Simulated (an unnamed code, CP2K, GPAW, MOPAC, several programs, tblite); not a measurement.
What each method gives for Sr2H3I (P-3m1)

A 6-atom cell of Sr2H3I (P-3m1) from a materials database, relaxed with r2SCAN in the unnamed code, was computed with several methods. Space group P-3m1 (No. 164), trigonal; a = 4.236 Å, c = 7.674 Å in the conventional setting, 19.88 Å³ an atom. Sr has 7 H at 2.46–2.80 Å and 3 I at 3.47 Å; H has 6 Sr at 2.80 Å; H has 4 Sr at 2.46–2.47 Å and 3 I at 3.67 Å; I has 6 Sr at 3.47 Å and 6 H at 3.67 Å. Spin-unpolarised throughout; all numbers are computed.

Space group P-3m1 (No. 164). a = 4.236 Å, b = 4.236 Å, c = 7.674 Å, α = 90.00°, β = 90.00°, γ = 120.00°
```csv
atom,site,symmetry,x,y,z
Sr,2d,3m.,0.6667,0.3333,0.6785
H,1b,-3m.,0.0000,0.0000,0.5000
H,2d,3m.,0.6667,0.3333,0.3568
I,1a,-3m.,0.0000,0.0000,0.0000
```

Gaps and times are for a single point on this cell; volume and bulk modulus come from each method's own relaxation or energy curve at fixed shape, which is too stiff where a cell has free coordinates or axes. Times are rough, from shared hosts (Arm Neoverse V2), and each method has its own mesh and cell size. A double dagger marks a value from a curve with shape and coordinates held. GFN1-xTB (tblite): levels, charges or heat of formation failed a check of plausibility, so no values are given. PM6 (MOPAC), PM7 (MOPAC), GFN1-xTB (tblite), GFN2-xTB (tblite) treat a cluster of cells at its zone centre, which samples few k points: where these miss a band edge, the gap comes out too large for that reason alone. Gaps from k meshes are read at a limited set of points (mesh, symmetry points, PBE's band edges), so each method's own least gap may be somewhat smaller. xTB and the PM methods were fitted mostly to molecules, and can miss a solid's gap by electronvolts. Minimal bases can be far off for gaps. PBE/DZVP lies far from plane-wave PBE here, an effect of basis or sampling. GLLB-SC's gap includes the derivative discontinuity. d marks a direct gap, i an indirect one (no mark: not told apart), a dash a value that wasn't computed or didn't pass its checks.

```
                          method              kind  gap (eV)  own volume (Å³/atom)  bulk modulus (GPa)  atoms computed  processor time
light PBE (260 eV, its own mesh)  light plane-wave    2.10 i                     –                   –               6           1.9 s
                     PM7 (MOPAC)    semi-empirical      5.74                     –                   –             108               –
                     PM6 (MOPAC)    semi-empirical      4.67                     –                   –             108               –
               GFN1-xTB (tblite)     tight binding         –                     –                   –             108               –
               GFN2-xTB (tblite)     tight binding      3.59                     –                   –             108               –
                  PBE/SZV (CP2K)       small basis    1.03 i                     –                   –               6               –
                             PBE         semilocal    2.11 i                 20.06                   –               6            14 s
                 PBE/DZVP (CP2K)       small basis    1.05 i                19.39‡                   –               6               –
                  GLLB-SC (GPAW)   model potential      4.63                     –                   –               6               –
                          r2SCAN         semilocal    2.65 i                 19.88                   –               6            35 s
```

Against r2SCAN (2.65 eV) the nearest gap at the points sampled is that of PBE (-0.53 eV) and the farthest that of PM7 (MOPAC) (+3.10 eV). r2SCAN is only a yardstick of convenience: semilocal gaps usually lie below measured ones, which GLLB-SC and hybrids aim to mend.

Volumes against r2SCAN's: PBE +0.9 %.

No spin-orbit coupling is included; it can move band edges with weight on the heavy atoms by tenths of an eV.
